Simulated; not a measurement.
**CaSi: other elements on the same sites**

The structure type of CaSi is kept and its elements are changed: Ca → Sc, Si → Al. Wanted are volume, gap and formation energy of each.

Program: an electronic-structure code. Level of theory: DFT PBEsol, scalar-relativistic, plane waves, PAW. These are calculated values, not measurements.

1 further run of the same task is left out (set aside as unsound or not needed). Runs told in other sessions of the task aren't counted.

**1. The system as given**

The structure is orthorhombic, space group Cmcm (No. 63). Conventional cell: a = 4.473 Å, b = 10.660 Å, c = 3.862 Å, α = 90.00°, β = 90.00°, γ = 90.00°. Around Ca (site symmetry m2m) lie 7 Si at 3.05 to 3.16 Å. Around Si (site symmetry m2m) lie 2 Si at 2.43 Å and 7 Ca at 3.05 to 3.16 Å.

As a file:

```cif
data_structure
_symmetry_space_group_name_H-M 'Cmcm'
_symmetry_Int_Tables_number 63
_cell_length_a 4.4734
_cell_length_b 10.6599
_cell_length_c 3.8616
_cell_angle_alpha 90.000
_cell_angle_beta 90.000
_cell_angle_gamma 90.000
_cell_volume 184.14
loop_
_atom_site_label
_atom_site_type_symbol
_atom_site_symmetry_multiplicity
_atom_site_Wyckoff_symbol
_atom_site_fract_x
_atom_site_fract_y
_atom_site_fract_z
_atom_site_occupancy
Ca1 Ca 4 c 0.00000 0.36047 0.75000 1
Si1 Si 4 c 0.00000 0.06922 0.75000 1
```

This cell was relaxed beforehand with the same method: volume 23.02 Å³/atom, gap on the mesh none (metal).

**2. Swap Ca → Sc, Si → Al**

ScAl starts from the relaxed positions of CaSi, with all lengths scaled by 1.009, a guess from tabulated radii.

**3. Probe: one point at the start (ScAl)**

input.yaml

```yaml
crystal:
  lattice:
    - [2.2578918919, -5.3804759016, 0.0]
    - [2.2578918919, 5.3804759016, 0.0]
    - [0.0, 0.0, 3.8982601188]
  atoms:
    - { symbol: Sc, position: [0.639528816, 0.360471184, 0.25] }
    - { symbol: Sc, position: [0.360471184, 0.639528816, 0.75] }
    - { symbol: Al, position: [0.9307758871, 0.0692241129, 0.25] }
    - { symbol: Al, position: [0.0692241129, 0.9307758871, 0.75] }
basis:
  ecutwfc: 420
kpoints:
  mp_grid: { grid: [4, 4, 6] }
hamiltonian:
  xc: pbesol
scf:
  occupations: { method: gaussian, width: 0.1 }
output:
  forces: true
  stress: true
  eigenvalues: true
```

Run with:

```sh
$ dft run input.yaml --threads 1 --pin off --max-ram 2560MiB --backend cpu --events-out ev --progress --plain --runs-dir out
```

What it wrote (excerpt; [...] marks lines left out):

```text
Warning: RAYON_NUM_THREADS=1 ignored (pool sized by the plan → 1); use --threads N
[...]
Pseudopotentials: kind: paw
Pseudopotential: Sc, paw, valence charge 11, recommended cutoff 420 eV (normal), Sc.paw
Pseudopotential: Al, paw, valence charge 3, recommended cutoff 420 eV (normal), Al.paw
Functional definition: PBEsol
[...]
Crystal: 4 atoms, lattice volume = 94.716 Å³
Basis set: ecut = 420 eV, 1855 PW (Γ), exchange–correlation on 80×80×54 points (8 copies of the dense FFT grid, shifted against one another)
Bands: 18, of which v1, the nominal top of the filled ones, is band 14 counted from 1 (13 counted from 0)
Symmetry: 8 space group operations
Space group: Cmcm (ITA 63), of the structure as read, at distance tolerance 4.6e-5 Å
[...]
E sigma→0 (E₀):  -5272.558400 eV
Entropy (-TS):   -0.032312 eV (-8.078 meV/atom)
Fermi energy:    6.801326 eV
[...]
--- Forces (eV/Å), atoms counted from 1 ---
  atom   1  Sc    -0.00000000     0.17262028     0.00000000
  atom   2  Sc     0.00000000    -0.17262028    -0.00000000
  atom   3  Al    -0.00000000     1.48924112    -0.00000000
  atom   4  Al     0.00000000    -1.48924112     0.00000000
[...]
--- Stress (GPa, compression-positive) ---
      -10.311706       0.000000      -0.000000
        0.000000      -5.234812       0.000000
       -0.000000       0.000000      -2.585365
  P = ⅓ Tr σ = -6.0440 GPa (-60.440 kbar)
--- Band table (eV; the first three rows and the last of 28) ---
  k-point 0: bands = ["-42.8824", "-42.8716", "-21.6086", "-21.5705", "-21.5560", "-21.5542", "-21.5267", "-21.5198", "-0.9008", "3.7197", "5.1323", "5.7371", "6.5147", "7.1150", "7.1959", "7.7862", "8.5125", "8.5189"]
[...]
```

Run time: 3.8 s. Hardware: 1 thread of Arm Neoverse V1, shared host; peak memory 0.35 GiB.

From the probe: pressure -6.0 GPa, largest force 1.49 eV/Å, gap on this mesh none (metal). Stress or forces are large, so a loose relaxation on a coarse mesh comes first.

**4. A loose first relaxation (ScAl)**

Changes to input.yaml since step 3:

```diff
@@ -13,3 +13,3 @@
 kpoints:
-  mp_grid: { grid: [4, 4, 6] }
+  mp_grid: { grid: [6, 6, 6] }
 hamiltonian:
@@ -22 +22,6 @@
   eigenvalues: true
+relax:
+  adjacent_minimum: "off"
+  f_tol: 0.05
+  max_steps: 60
+  cell: { stress_tol: 0.5 }
```

Run with:

```sh
$ dft run input.yaml --threads 1 --pin off --max-ram 2560MiB --backend cpu --events-out ev --progress --plain --runs-dir out
```

What it wrote:

```text
Warning: RAYON_NUM_THREADS=1 ignored (pool sized by the plan → 1); use --threads N
Engine: dft, aarch64-unknown-linux-gnu
[... 4 set-up lines as earlier in the session ...]
  exchange = pbesol_x
  correlation = pbesol_c
Crystal: 4 atoms, lattice volume = 94.716 Å³
Basis set: ecut = 420 eV, 1855 PW (Γ), exchange–correlation on 80×80×54 points (8 copies of the dense FFT grid, shifted against one another)
Bands: 18, of which v1, the nominal top of the filled ones, is band 14 counted from 1 (13 counted from 0)
[... 2 set-up lines as earlier in the session ...]
k-points: 52 of 216
Non-local potential: Sc, projectors of the file, l = 0: 3, l = 1: 2, l = 2: 3, l = 3: 1
Non-local potential: Al, projectors of the file, l = 0: 2, l = 1: 2, l = 2: 1
PAW form: soft (Blöchl's): semilocal exchange-correlation on the pseudo side does not see the compensation charge
PAW frozen core: Sc, regenerated for the run's functional, and the local potential with it (the file was generated under x = pbe(κ = 0.804, μ = 0.2195149727645171), c = pbe(β = 0.06672455060314922))
PAW frozen core: Al, regenerated for the run's functional, and the local potential with it (the file was generated under x = pbe(κ = 0.804, μ = 0.2195149727645171), c = pbe(β = 0.06672455060314922))
PAW one-centre angular grid: Sc, 590 points (default); XC on 64 Gauss nodes
PAW one-centre angular grid: Al, 110 points (default); XC on 64 Gauss nodes
Initial density: superposition of atomic densities (neutral atoms: chi_scale 0, normalization atom), corrected by the library's trained network
Initial wavefunctions: pseudopotential atomic-orbital guess
Functional: x = pbesol(κ = 0.804, μ = 0.12345679012345678), c = pbesol(β = 0.046)
SCF iter   1: F=—  HF=-5272.572872 eV  |F-HF|=—  |Δ(HF+E_count)|=         —  Δρ=2.70e-3  dr2=6.47e-3  ethr=1.77e-3  ⟨swp⟩=5.7  Hψ=4670  notcnv=0
preconditioner: auto → Kerker (q_TF=auto, 2.227 Å⁻¹)  [metal: Δε(μ)=0.009 eV  Ē_g=3.577 eV  σ=0.100 eV  W_gap=0.05  n_scr=20 (ndim 8)  ℏωp=13.2 eV  f_vac=0.000  D(μ)=6.45/eV (n_scr^D=68)]
SCF iter   2: F=—  HF=-5272.571463 eV  |F-HF|=—  |Δ(HF+E_count)|=   1.41e-3  Δρ=1.29e-3  dr2=1.66e-3  ethr=2.31e-5  ⟨swp⟩=2.3  Hψ=1965  notcnv=0
SCF iter   3: F=—  HF=-5272.571347 eV  |F-HF|=—  |Δ(HF+E_count)|=   1.17e-4  Δρ=3.97e-4  dr2=1.78e-4  ethr=5.93e-6  ⟨swp⟩=2.5  Hψ=1312  notcnv=0
SCF iter   4: F=—  HF=-5272.571339 eV  |F-HF|=—  |Δ(HF+E_count)|=   7.42e-6  Δρ=5.69e-5  dr2=4.45e-6  ethr=6.34e-7  ⟨swp⟩=2.6  Hψ=1232  notcnv=0
SCF iter   5: F=—  HF=-5272.571330 eV  |F-HF|=—  |Δ(HF+E_count)|=   8.97e-6  Δρ=1.68e-5  dr2=3.07e-7  ethr=1.59e-8  ⟨swp⟩=2.7  Hψ=1495  notcnv=0
SCF iter   6: F=-5272.571330 eV  HF=-5272.571330 eV  |F-HF|=6.25e-9  |Δ(HF+E_count)|=   7.38e-8  Δρ=3.54e-6  dr2=1.54e-8  ethr=3.57e-10  ⟨swp⟩=5.4  Hψ=3752  notcnv=0
SCF 1 converged in 6 iterations: F = -5272.571330 eV  dr2 = 1.54e-8
relax step   1: F+E_penalty+E_count = -5272.57133008 eV  Δ(F+E_penalty+E_count) = +0.000e0 eV  max|allowed force component| = 1.515e0 eV/Å  Δτ_max = 0.0000 Å  P = -6.025 GPa  Ω = 94.716 Å³  (6 SCF iters, dr2 threshold 1.00e-7 eV, accepted)
Crystal: 4 atoms, lattice volume = 85.334 Å³
Basis set: ecut = 420 eV, 1683 PW (Γ), exchange–correlation on 80×80×54 points (8 copies of the dense FFT grid, shifted against one another)
Initial density: handed on by an earlier stage of this run
Initial wavefunctions: those handed on with the density
iter 1 solved again at ethr=1.17e-4 eV; its pass at ethr=3.10e-3 eV (dr2=3.28e-2 eV) is discarded
SCF iter   1: F=—  HF=-5273.096922 eV  |F-HF|=—  |Δ(HF+E_count)|=         —  Δρ=3.77e-3  dr2=3.32e-2  ethr=1.17e-4  ⟨swp⟩=1.0  Hψ=6330  notcnv=0
preconditioner: auto → Kerker (q_TF=auto, 2.266 Å⁻¹)  [metal: Δε(μ)=0.029 eV  Ē_g=3.726 eV  σ=0.100 eV  W_gap=0.16  n_scr=12 (ndim 8)  ℏωp=13.9 eV  f_vac=0.000  D(μ)=5.80/eV (n_scr^D=58)]
SCF iter   2: F=—  HF=-5273.091913 eV  |F-HF|=—  |Δ(HF+E_count)|=   5.01e-3  Δρ=2.30e-3  dr2=1.22e-2  ethr=1.17e-4  ⟨swp⟩=1.1  Hψ=939  notcnv=0
SCF iter   3: F=—  HF=-5273.088782 eV  |F-HF|=—  |Δ(HF+E_count)|=   3.13e-3  Δρ=2.76e-4  dr2=6.85e-5  ethr=4.36e-5  ⟨swp⟩=2.0  Hψ=1246  notcnv=0
SCF iter   4: F=—  HF=-5273.088767 eV  |F-HF|=—  |Δ(HF+E_count)|=   1.48e-5  Δρ=9.95e-5  dr2=9.67e-6  ethr=2.45e-7  ⟨swp⟩=2.3  Hψ=1216  notcnv=0
iter 5 did not close the SCF: its close was put off for the readings that it lacked (scf_convergence_deferred on its scf_iter line)
SCF iter   5: F=-5273.088764 eV  HF=-5273.088764 eV  |F-HF|=1.27e-7  |Δ(HF+E_count)|=   3.11e-6  Δρ=1.49e-5  dr2=2.45e-7  ethr=3.45e-8  ⟨swp⟩=2.2  Hψ=1228  notcnv=0
SCF iter   6: F=-5273.088764 eV  HF=-5273.088764 eV  |F-HF|=7.30e-9  |Δ(HF+E_count)|=   4.59e-8  Δρ=3.15e-6  dr2=1.39e-8  ethr=8.75e-10  ⟨swp⟩=2.9  Hψ=3671  notcnv=0
SCF 2 converged in 6 iterations: F = -5273.088764 eV  dr2 = 1.39e-8
relax step   2: F+E_penalty+E_count = -5273.08876397 eV  Δ(F+E_penalty+E_count) = -5.174e-1 eV  max|allowed force component| = 4.873e-1 eV/Å  Δτ_max = 0.1162 Å  P = -1.407 GPa  Ω = 85.334 Å³  energy of the carried Pulay correction = +1.464e-3 eV  (6 SCF iters, dr2 threshold 4.00e-7 eV, accepted)
Crystal: 4 atoms, lattice volume = 82.038 Å³
Basis set: ecut = 420 eV, 1619 PW (Γ), exchange–correlation on 80×80×54 points (8 copies of the dense FFT grid, shifted against one another)
iter 1 solved again at ethr=7.72e-5 eV; its pass at ethr=3.10e-3 eV (dr2=2.16e-2 eV) is discarded
SCF iter   1: F=—  HF=-5273.136553 eV  |F-HF|=—  |Δ(HF+E_count)|=         —  Δρ=2.81e-3  dr2=2.17e-2  ethr=7.72e-5  ⟨swp⟩=1.1  Hψ=6711  notcnv=0
preconditioner: auto → Kerker (q_TF=auto, 2.281 Å⁻¹)  [metal: Δε(μ)=0.032 eV  Ē_g=3.807 eV  σ=0.100 eV  W_gap=0.18  n_scr=12 (ndim 8)  ℏωp=14.2 eV  f_vac=0.000  D(μ)=4.77/eV (n_scr^D=44)]
SCF iter   2: F=—  HF=-5273.133299 eV  |F-HF|=—  |Δ(HF+E_count)|=   3.25e-3  Δρ=1.70e-3  dr2=7.93e-3  ethr=7.72e-5  ⟨swp⟩=1.1  Hψ=939  notcnv=0
SCF iter   3: F=—  HF=-5273.131281 eV  |F-HF|=—  |Δ(HF+E_count)|=   2.02e-3  Δρ=2.37e-4  dr2=8.47e-5  ethr=2.83e-5  ⟨swp⟩=2.0  Hψ=1238  notcnv=0
SCF iter   4: F=—  HF=-5273.131263 eV  |F-HF|=—  |Δ(HF+E_count)|=   1.71e-5  Δρ=7.95e-5  dr2=5.95e-6  ethr=3.02e-7  ⟨swp⟩=2.0  Hψ=1256  notcnv=0
iter 5 did not close the SCF: its close was put off for the readings that it lacked (scf_convergence_deferred on its scf_iter line)
SCF iter   5: F=-5273.131262 eV  HF=-5273.131262 eV  |F-HF|=6.58e-8  |Δ(HF+E_count)|=   1.82e-6  Δρ=1.37e-5  dr2=1.73e-7  ethr=2.13e-8  ⟨swp⟩=2.1  Hψ=1171  notcnv=0
SCF iter   6: F=-5273.131262 eV  HF=-5273.131262 eV  |F-HF|=7.16e-10  |Δ(HF+E_count)|=   3.78e-8  Δρ=1.93e-6  dr2=3.06e-9  ethr=6.17e-10  ⟨swp⟩=2.7  Hψ=3463  notcnv=0
SCF 3 converged in 6 iterations: F = -5273.131262 eV  dr2 = 3.06e-9
relax step   3: F+E_penalty+E_count = -5273.13126154 eV  Δ(F+E_penalty+E_count) = -4.250e-2 eV  max|allowed force component| = 2.237e-2 eV/Å  Δτ_max = 0.0535 Å  P = +0.936 GPa  Ω = 82.038 Å³  energy of the carried Pulay correction = +2.015e-3 eV  (6 SCF iters, dr2 threshold 4.00e-7 eV, accepted)
Crystal: 4 atoms, lattice volume = 82.697 Å³
Basis set: ecut = 420 eV, 1651 PW (Γ), exchange–correlation on 80×80×54 points (8 copies of the dense FFT grid, shifted against one another)
iter 1 solved again at ethr=7.43e-6 eV; its pass at ethr=3.10e-3 eV (dr2=2.08e-3 eV) is discarded
SCF iter   1: F=—  HF=-5273.139819 eV  |F-HF|=—  |Δ(HF+E_count)|=         —  Δρ=1.12e-3  dr2=2.15e-3  ethr=7.43e-6  ⟨swp⟩=1.3  Hψ=6327  notcnv=0
preconditioner: auto → Kerker (q_TF=auto, 2.278 Å⁻¹)  [metal: Δε(μ)=0.012 eV  Ē_g=3.810 eV  σ=0.100 eV  W_gap=0.07  n_scr=12 (ndim 8)  ℏωp=14.1 eV  f_vac=0.000  D(μ)=4.44/eV (n_scr^D=40)]
SCF iter   2: F=—  HF=-5273.139518 eV  |F-HF|=—  |Δ(HF+E_count)|=   3.01e-4  Δρ=6.97e-4  dr2=8.59e-4  ethr=7.43e-6  ⟨swp⟩=1.0  Hψ=936  notcnv=0
SCF iter   3: F=—  HF=-5273.139326 eV  |F-HF|=—  |Δ(HF+E_count)|=   1.92e-4  Δρ=6.54e-5  dr2=4.00e-6  ethr=3.07e-6  ⟨swp⟩=2.0  Hψ=1179  notcnv=0
SCF iter   4: F=—  HF=-5273.139333 eV  |F-HF|=—  |Δ(HF+E_count)|=   7.59e-6  Δρ=1.81e-5  dr2=3.12e-7  ethr=1.43e-8  ⟨swp⟩=2.2  Hψ=1341  notcnv=0
iter 5 did not close the SCF: its close was put off for the readings that it lacked (scf_convergence_deferred on its scf_iter line)
SCF iter   5: F=-5273.139333 eV  HF=-5273.139333 eV  |F-HF|=1.06e-8  |Δ(HF+E_count)|=   4.45e-8  Δρ=5.19e-6  dr2=2.69e-8  ethr=1.11e-9  ⟨swp⟩=2.9  Hψ=1584  notcnv=0
SCF iter   6: F=-5273.139333 eV  HF=-5273.139333 eV  |F-HF|=6.31e-10  |Δ(HF+E_count)|=   5.07e-9  Δρ=1.04e-6  dr2=1.07e-9  ethr=9.60e-11  ⟨swp⟩=1.7  Hψ=2842  notcnv=0
SCF 4 converged in 6 iterations: F = -5273.139333 eV  dr2 = 1.07e-9
relax step   4: F+E_penalty+E_count = -5273.13933331 eV  Δ(F+E_penalty+E_count) = -8.072e-3 eV  max|allowed force component| = 4.186e-2 eV/Å  Δτ_max = 0.0120 Å  P = +0.205 GPa  Ω = 82.697 Å³  energy of the carried Pulay correction = +1.903e-3 eV  (6 SCF iters, dr2 threshold 4.00e-7 eV, accepted)
Crystal: 4 atoms, lattice volume = 83.167 Å³
Basis set: ecut = 420 eV, 1655 PW (Γ), exchange–correlation on 80×80×54 points (8 copies of the dense FFT grid, shifted against one another)
iter 1 solved again at ethr=1.25e-5 eV; its pass at ethr=3.10e-3 eV (dr2=3.49e-3 eV) is discarded
SCF iter   1: F=—  HF=-5273.141591 eV  |F-HF|=—  |Δ(HF+E_count)|=         —  Δρ=1.15e-3  dr2=3.63e-3  ethr=1.25e-5  ⟨swp⟩=2.0  Hψ=6272  notcnv=0
preconditioner: auto → Kerker (q_TF=auto, 2.276 Å⁻¹)  [metal: Δε(μ)=0.009 eV  Ē_g=3.805 eV  σ=0.100 eV  W_gap=0.05  n_scr=12 (ndim 8)  ℏωp=14.1 eV  f_vac=0.000  D(μ)=4.44/eV (n_scr^D=40)]
SCF iter   2: F=—  HF=-5273.141034 eV  |F-HF|=—  |Δ(HF+E_count)|=   5.57e-4  Δρ=6.90e-4  dr2=1.42e-3  ethr=1.25e-5  ⟨swp⟩=1.0  Hψ=936  notcnv=0
SCF iter   3: F=—  HF=-5273.140669 eV  |F-HF|=—  |Δ(HF+E_count)|=   3.65e-4  Δρ=6.34e-5  dr2=4.20e-6  ethr=5.06e-6  ⟨swp⟩=2.0  Hψ=1227  notcnv=0
SCF iter   4: F=—  HF=-5273.140675 eV  |F-HF|=—  |Δ(HF+E_count)|=   5.51e-6  Δρ=2.42e-5  dr2=5.90e-7  ethr=1.50e-8  ⟨swp⟩=2.6  Hψ=1457  notcnv=0
SCF iter   5: F=—  HF=-5273.140675 eV  |F-HF|=—  |Δ(HF+E_count)|=   2.86e-7  Δρ=5.18e-6  dr2=3.40e-8  ethr=2.11e-9  ⟨swp⟩=2.2  Hψ=1217  notcnv=0
SCF iter   6: F=-5273.140675 eV  HF=-5273.140675 eV  |F-HF|=9.00e-10  |Δ(HF+E_count)|=   7.45e-9  Δρ=1.41e-6  dr2=1.58e-9  ethr=1.43e-11  ⟨swp⟩=4.4  Hψ=3194  notcnv=0
SCF 5 converged in 6 iterations: F = -5273.140675 eV  dr2 = 1.58e-9
relax step   5: F+E_penalty+E_count = -5273.14067514 eV  Δ(F+E_penalty+E_count) = -1.342e-3 eV  max|allowed force component| = 3.112e-2 eV/Å  Δτ_max = 0.0188 Å  P = -0.156 GPa  Ω = 83.167 Å³  energy of the carried Pulay correction = +1.824e-3 eV  (6 SCF iters, accepted)
Basis set: ecut = 420 eV, 1655 PW (Γ), exchange–correlation on 80×80×50 points (8 copies of the dense FFT grid, shifted against one another)
Initial wavefunctions: pseudopotential atomic-orbital guess (no wavefunctions were taken with the density)
iter 1 solved again at ethr=6.83e-8 eV; its pass at ethr=3.10e-3 eV (dr2=1.91e-5 eV) is discarded
SCF iter   1: F=—  HF=-5273.139649 eV  |F-HF|=—  |Δ(HF+E_count)|=         —  Δρ=9.18e-5  dr2=8.46e-7  ethr=6.83e-8  ⟨swp⟩=2.9  Hψ=6956  notcnv=0
preconditioner: auto → Kerker (q_TF=auto, 2.276 Å⁻¹)  [metal: Δε(μ)=0.011 eV  Ē_g=3.803 eV  σ=0.100 eV  W_gap=0.06  n_scr=12 (ndim 8)  ℏωp=14.1 eV  f_vac=0.000  D(μ)=4.42/eV (n_scr^D=40)]
SCF iter   2: F=—  HF=-5273.139655 eV  |F-HF|=—  |Δ(HF+E_count)|=   6.03e-6  Δρ=4.82e-5  dr2=2.56e-7  ethr=3.02e-9  ⟨swp⟩=2.3  Hψ=1669  notcnv=0
iter 3 did not close the SCF: its close was put off for the readings that it lacked (scf_convergence_deferred on its scf_iter line)
SCF iter   3: F=-5273.139655 eV  HF=-5273.139655 eV  |F-HF|=2.15e-9  |Δ(HF+E_count)|=   3.20e-7  Δρ=4.91e-6  dr2=2.81e-9  ethr=9.14e-10  ⟨swp⟩=2.4  Hψ=1647  notcnv=0
iter 4 did not close the SCF: its close was put off for the readings that it lacked (scf_convergence_deferred on its scf_iter line)
SCF iter   4: F=-5273.139655 eV  HF=-5273.139655 eV  |F-HF|=1.24e-10  |Δ(HF+E_count)|=   2.53e-9  Δρ=4.55e-7  dr2=9.46e-11  ethr=1.00e-11  ⟨swp⟩=2.2  Hψ=1633  notcnv=0
iter 5 did not close the SCF: its close was put off for the readings that it lacked (scf_convergence_deferred on its scf_iter line)
SCF iter   5: F=-5273.139655 eV  HF=-5273.139655 eV  |F-HF|=1.82e-12  |Δ(HF+E_count)|=  1.44e-10  Δρ=7.50e-8  dr2=5.07e-12  ethr=1.00e-12  ⟨swp⟩=2.1  Hψ=1530  notcnv=0
SCF iter   6: F=-5273.139655 eV  HF=-5273.139655 eV  |F-HF|=9.09e-13  |Δ(HF+E_count)|=  9.09e-13  Δρ=1.72e-8  dr2=3.96e-13  ethr=1.00e-12  ⟨swp⟩=1.0  Hψ=2080  notcnv=0
SCF 6 converged in 6 iterations: F = -5273.139655 eV  dr2 = 3.96e-13
relax step   6: F+E_penalty+E_count = -5273.13965535 eV  Δ(F+E_penalty+E_count) = +1.020e-3 eV  max|allowed force component| = 3.100e-2 eV/Å  Δτ_max = 0.0000 Å  P = -0.176 GPa  Ω = 83.167 Å³  stress off target by 2.21e-1 GPa  SCF on the basis re-selected at this cell (its energy is not comparable with the rows above)  (6 SCF iters)
basis re-selected at this cell: Δ(F+E_penalty+E_count) = +1.020e-3 eV, ΔP = -0.020 GPa vs the last step (what re-selecting the basis moved, of the pressure what is left beyond the Pulay correction that the steps carried, after the strain that the cell walked since its last selection, with what the two solves' SCF thresholds leave and, on support functions, any second-order correction that the steps lacked; it is no measure of the basis error at this ecutwfc). The dense FFT grid was sized anew with the basis: this SCF ran on 40×40×25 points, the steps before it on 40×40×27, so part of this shift can come from that change (see relax.cell in the input reference). This SCF's stress stands 2.21e-1 GPa from its target on what of the cell is left free (relax.cell.stress_tol is 5.00e-1 GPa) and its largest allowed force component is 3.10e-2 eV/Å (relax.f_tol is 5.00e-2 eV/Å): within both
SCF converged after 6 iterations
Free energy (F): -5273.139655 eV
Harris-Foulkes:  -5273.139655 eV  (|F-HF|=9.09e-13)
Internal energy: -5273.117572 eV  (E = F + TS)
E sigma→0 (E₀):  -5273.128614 eV
Entropy (-TS):   -0.022083 eV (-5.521 meV/atom)
Fermi energy:    7.960910 eV
--- Per-component energies (eV) ---
  E_band       = -336.530619
  E_kinetic    = 565.648323
  E_local      = -1896.919599  (includes V_loc(G=0)·N_el)
  E_nonlocal   = 189.110639
  E_hartree    = 679.593662
  E_xc         = -284.880629
  E_vxc        = -314.514471  (∫ρ·V_xc dr)
  E_paw        = -2773.764996  (= ΣΔE_a)
  E_vpaw       = -239.042867  (= ΣTr[D̂ρ^β])
  E_aug_tail   = 0.000014  (compensation charges beyond the density's cutoff)
  E_ewald      = -1752.201313
  E_core_change = 0.296328  (= ΣΔE_core)
  E_smearing   = -0.022083  (= −TS)
  E_closure    = -0.000000  (closes the sum)
  Σ components = -5273.139655   (vs F -5273.139655, Δ=0.00e0)
--- Forces (eV/Å), atoms counted from 1 ---
  atom   1  Sc     0.00000000    -0.01166011     0.00000000
  atom   2  Sc     0.00000000     0.01166011     0.00000000
  atom   3  Al     0.00000000     0.03099684     0.00000000
  atom   4  Al     0.00000000    -0.03099684     0.00000000
  max |Σ_I F_I| component: 3.47e-18 eV/Å
--- Stress (GPa, compression-positive) ---
       -0.221247      -0.000000      -0.000000
       -0.000000      -0.174207       0.000000
       -0.000000       0.000000      -0.131281
  P = ⅓ Tr σ = -0.1756 GPa (-1.756 kbar)
--- Band table (eV; the first three rows and the last of 52) ---
  k-point 0: bands = ["-41.1385", "-41.1180", "-19.9210", "-19.8762", "-19.8602", "-19.8259", "-19.7780", "-19.7712", "0.1087", "4.5362", "6.1403", "7.2748", "7.6976", "8.3371", "9.0237", "9.0739", "10.0408", "10.0875"]
  k-point 1: bands = ["-41.1361", "-41.1184", "-19.9105", "-19.8734", "-19.8596", "-19.8397", "-19.7909", "-19.7850", "0.4229", "4.7689", "6.3421", "6.8445", "7.2586", "8.3208", "8.4900", "8.8920", "10.0372", "10.0847"]
  k-point 2: bands = ["-41.1302", "-41.1200", "-19.8849", "-19.8671", "-19.8647", "-19.8591", "-19.8304", "-19.8061", "1.3389", "4.5081", "5.9341", "6.8680", "7.2469", "7.7960", "7.9391", "8.3537", "10.3211", "10.5980"]
  k-point 51: bands = ["-41.1241", "-41.1241", "-19.9152", "-19.9152", "-19.8614", "-19.8614", "-19.7929", "-19.7929", "3.2602", "3.2602", "5.3278", "5.3278", "7.7320", "7.7320", "8.4691", "8.4691", "9.6469", "9.6469"]
--- Relaxed structure (5 steps of the walk, 5 accepted, 1 SCFs on fresh bases) ---
  F+E_penalty+E_count = -5273.13965535 eV   max|allowed force component| = 3.100e-2 eV/Å   (the final SCF, on the basis selected at the relaxed cell)
  cell:  # Å, volume = 83.1668 Å³
    - [2.1529121002510183, -5.232091262597785, 3.709203385290548e-33]
    - [2.1529121002510183, 5.232091262597785, 3.25454735379422e-33]
    - [7.988033136567446e-33, -1.6470359757832586e-34, 3.691632072820254]
  atoms:
    - { symbol: Sc, position: [0.6359857434800131, 0.36401425651998687, 0.25] }
    - { symbol: Sc, position: [0.36401425651998687, 0.6359857434800131, 0.75] }
    - { symbol: Al, position: [0.9138050435837635, 0.08619495641623653, 0.25] }
    - { symbol: Al, position: [0.08619495641623653, 0.9138050435837635, 0.75] }
```

Wall time 35 s (1 thread of Arm Neoverse V1, shared host); peak memory 0.4 GiB.

The steps of the relaxation:

| step | energy from step 1 (eV/cell) | largest force component (eV/Å) | pressure (GPa) | volume (Å³) |
| --- | --- | --- | --- | --- |
| 1 | 0.0000 | 1.5147 | -6.02 | 94.72 |
| 2 | -0.5174 | 0.4873 | -1.41 | 85.33 |
| 3 | -0.5599 | 0.0224 | 0.94 | 82.04 |
| 4 | -0.5680 | 0.0419 | 0.21 | 82.70 |
| 5 | -0.5693 | 0.0311 | -0.16 | 83.17 |
| 6 | -0.5683 | 0.0310 | -0.18 | 83.17 |

Step 1 is the start. Step 6 repeats the geometry before it on a plane-wave basis chosen anew for that cell, so its energy need not be comparable with the rows above.

Lengths and angles in the start's conventional setting:

|  | before | after | change |
| --- | --- | --- | --- |
| a (Å) | 4.516 | 4.306 | -4.6 % |
| b (Å) | 10.761 | 10.464 | -2.8 % |
| c (Å) | 3.898 | 3.692 | -5.3 % |
| volume (Å³/atom) | 23.68 | 20.79 | -12.2 % |
| shortest distance (Å) | 2.453 | 2.581 | +5.2 % |
| space group (0.01 Å) | Cmcm | Cmcm | same |

Forces and stress were held to the start's 8 operations: a distortion of lower symmetry was not tested.

(Continued in part 2 of 2.)
